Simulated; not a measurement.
**MgO: antiphase boundaries**

This session works out the energy of an antiphase boundary, starting from MgO.

The COD entry's cell or inner coordinates are ideal or old and differ from later refinements, so a difference from it is no clean test against experiment.

Computed with an electronic-structure code (DFT PBE, scalar-relativistic, plane waves, PAW, unless a step's input says otherwise).

1 further run of the same task is left out (set aside as unsound or not needed).

## 1. The system as given

The structure is cubic, space group Fm-3m (No. 225). The conventional cell has a = 4.254 Å, b = 4.254 Å, c = 4.254 Å, α = 90.00°, β = 90.00°, γ = 90.00°. Mg (site symmetry m-3m) is surrounded by 6 O at 2.13 Å. O (site symmetry m-3m) is surrounded by 6 Mg at 2.13 Å.

As a file:

```cif
data_structure
_symmetry_space_group_name_H-M 'Fm-3m'
_symmetry_Int_Tables_number 225
_cell_length_a 4.2537
_cell_length_b 4.2537
_cell_length_c 4.2537
_cell_angle_alpha 90.000
_cell_angle_beta 90.000
_cell_angle_gamma 90.000
_cell_volume 76.97
loop_
_atom_site_label
_atom_site_type_symbol
_atom_site_symmetry_multiplicity
_atom_site_Wyckoff_symbol
_atom_site_fract_x
_atom_site_fract_y
_atom_site_fract_z
_atom_site_occupancy
Mg1 Mg 4 a 0.00000 0.00000 0.00000 1
O1 O 4 b 0.50000 0.00000 0.00000 1
```

It is the result of an earlier relaxation at this level (volume 9.62 Å³/atom; gap on the mesh: 4.46 eV).

## 2. A bulk reference on a matched mesh

To let mesh errors cancel, the bulk is computed in a cell built on the (110) plane.

The input, input.yaml:

```yaml
crystal:
  lattice:
    - [3.0078233145, 0.0, 0.0]
    - [0.0, 4.2537045245, 0.0]
    - [0.0, 0.0, 3.0078233145]
  atoms:
    - { symbol: Mg, position: [0.0, 0.0, 0.0] }
    - { symbol: Mg, position: [0.5, 0.5, 0.5] }
    - { symbol: O, position: [0.0, 0.5, 0.0] }
    - { symbol: O, position: [0.5, 0.0, 0.5] }
basis:
  ecutwfc: 420
kpoints:
  mp_grid: { grid: [8, 6, 12] }
hamiltonian:
  xc: pbe
scf:
  occupations: { method: gaussian, width: 0.05 }
output:
  forces: true
  stress: true
  eigenvalues: true
```

Launch:

```sh
dft run input.yaml --threads 2 --pin off --max-ram 5120MiB --backend cpu --events-out ev --progress --plain --runs-dir out
```

The log of the run, shortened:

```text
Warning: crystal.symmetry: narrowed to the stabiliser of the k-point mesh — unitary ops 32 → 16; excluded 16 operations that carry a point of the 8×6×12 mesh (shift [0, 0, 0]) off the mesh (the run samples exactly the mesh kpoints.mp_grid names, as under crystal.symmetry.detect: false, [...]
Warning: RAYON_NUM_THREADS=2 ignored (pool sized by the plan → 2); use --threads N
[...]
Pseudopotentials: kind: paw
Pseudopotential: Mg, paw, valence charge 10, recommended cutoff 420 eV (normal), Mg.paw
Pseudopotential: O, paw, valence charge 6, recommended cutoff 420 eV (normal), O.paw
Functional definition: PBE
[...]
Crystal: 4 atoms, lattice volume = 38.483 Å³
Basis set: ecut = 420 eV, 727 PW (Γ), exchange–correlation on 48×60×48 points (8 copies of the dense FFT grid, shifted against one another)
[...]
SCF converged after 6 iterations
Free energy (F): -4988.277804 eV
[...]
E sigma→0 (E₀):  -4988.277804 eV
Fermi energy:    10.005530 eV
[...]
--- Forces (eV/Å), atoms counted from 1 ---
  atom   1  Mg     0.00000000     0.00000000     0.00000000
  atom   2  Mg     0.00000000    -0.00000000     0.00000000
  atom   3  O      0.00000000     0.00000000     0.00000000
  atom   4  O      0.00000000    -0.00000000     0.00000000
[...]
--- Stress (GPa, compression-positive) ---
        0.011626       0.000000       0.000000
       -0.000000       0.009750       0.000000
        0.000000       0.000000       0.009486
  P = ⅓ Tr σ = 0.0103 GPa (0.103 kbar)
--- Band table (eV; the first three rows and the last of 140) ---
  k-point 0: bands = ["-64.6276", "-64.6176", "-31.4170", "-31.3777", "-31.3777", "-31.3520", "-31.3520", "-31.3520", "-9.3309", "-7.8769", "3.8406", "6.4746", "6.4746", "7.7746", "7.7746", "7.7746", "12.2359", "16.8816", "17.4497", "20.5716"]
[...]
```

It took 0.82 s on 2 threads of AMD EPYC 9R45 (Zen 5), shared host; peak memory 0.42 GiB.

## 3. Next: the (110) antiphase boundary, species swapped

The upper half of the cell takes the other sublattice, which makes two boundaries. Atoms and height relax; energies count from the bulk on a matched mesh, -1247.0695 eV an atom.

The cell holds 12 Mg, 12 O: a = 3.008 Å, b = 4.254 Å, c = 18.047 Å, α = 90.00°, β = 90.00°, γ = 90.00°.

## 4. Relaxing it

The input, input.yaml:

```yaml
crystal:
  lattice:
    - [3.0078233145, 0.0, 0.0]
    - [0.0, 4.2537045245, 0.0]
    - [0.0, 0.0, 18.0469398868]
  atoms:
    - { symbol: Mg, position: [0.0, 0.0, 0.0] }
    - { symbol: Mg, position: [0.5, 0.5, 0.0833333333] }
    - { symbol: O, position: [0.0, 0.5, 0.0] }
    - { symbol: O, position: [0.5, 0.0, 0.0833333333] }
    - { symbol: Mg, position: [0.0, 0.0, 0.1666666667] }
    - { symbol: Mg, position: [0.5, 0.5, 0.25] }
    - { symbol: O, position: [0.0, 0.5, 0.1666666667] }
    - { symbol: O, position: [0.5, 0.0, 0.25] }
    - { symbol: Mg, position: [0.0, 0.0, 0.3333333333] }
    - { symbol: Mg, position: [0.5, 0.5, 0.4166666667] }
    - { symbol: O, position: [0.0, 0.5, 0.3333333333] }
    - { symbol: O, position: [0.5, 0.0, 0.4166666667] }
    - { symbol: O, position: [0.0, 0.0, 0.5] }
    - { symbol: O, position: [0.5, 0.5, 0.5833333333] }
    - { symbol: Mg, position: [0.0, 0.5, 0.5] }
    - { symbol: Mg, position: [0.5, 0.0, 0.5833333333] }
    - { symbol: O, position: [0.0, 0.0, 0.6666666667] }
    - { symbol: O, position: [0.5, 0.5, 0.75] }
    - { symbol: Mg, position: [0.0, 0.5, 0.6666666667] }
    - { symbol: Mg, position: [0.5, 0.0, 0.75] }
    - { symbol: O, position: [0.0, 0.0, 0.8333333333] }
    - { symbol: O, position: [0.5, 0.5, 0.9166666667] }
    - { symbol: Mg, position: [0.0, 0.5, 0.8333333333] }
    - { symbol: Mg, position: [0.5, 0.0, 0.9166666667] }
basis:
  ecutwfc: 420
kpoints:
  mp_grid: { grid: [8, 6, 2] }
hamiltonian:
  xc: pbe
scf:
  occupations: { method: gaussian, width: 0.05 }
output:
  forces: true
  stress: true
  eigenvalues: true
  populations: true
  write_density: true
  write_potential: true
  elf: true
  volumetric_format: npy
relax:
  adjacent_minimum: "off"
  f_tol: 0.02
  max_steps: 45
  cell: { fix: [a, b, alpha, beta, gamma], stress_tol: 0.1 }
```

Launch:

```sh
dft run input.yaml --threads 2 --pin off --max-ram 5120MiB --backend cpu --events-out ev --progress --plain --runs-dir out
```

The log of the run, shortened:

```text
Warning: RAYON_NUM_THREADS=2 ignored (pool sized by the plan → 2); use --threads N
[...]
[... 4 set-up lines as earlier in the session ...]
[...]
Crystal: 24 atoms, lattice volume = 230.900 Å³
[...]
relax step  27: F+E_penalty+E_count = -29922.82696559 eV  Δ(F+E_penalty+E_count) = +1.658e-2 eV  max|allowed force component| = 3.522e-3 eV/Å  Δτ_max = 0.0538 Å  P = -0.843 GPa  Ω = 339.345 Å³  energy of the carried Pulay correction = -2.090e-2 eV  fix = [a, b, alpha, beta, gamma]  [...]
SCF iter   1: F=—  HF=-29922.850617 eV  |F-HF|=—  |Δ(HF+E_count)|=         —  Δρ=2.45e-4  dr2=3.58e-5  ethr=6.48e-8  ⟨swp⟩=6.5  Hψ=38740  notcnv=0  defer=7
```

(Part 1 of 3 ends here.)
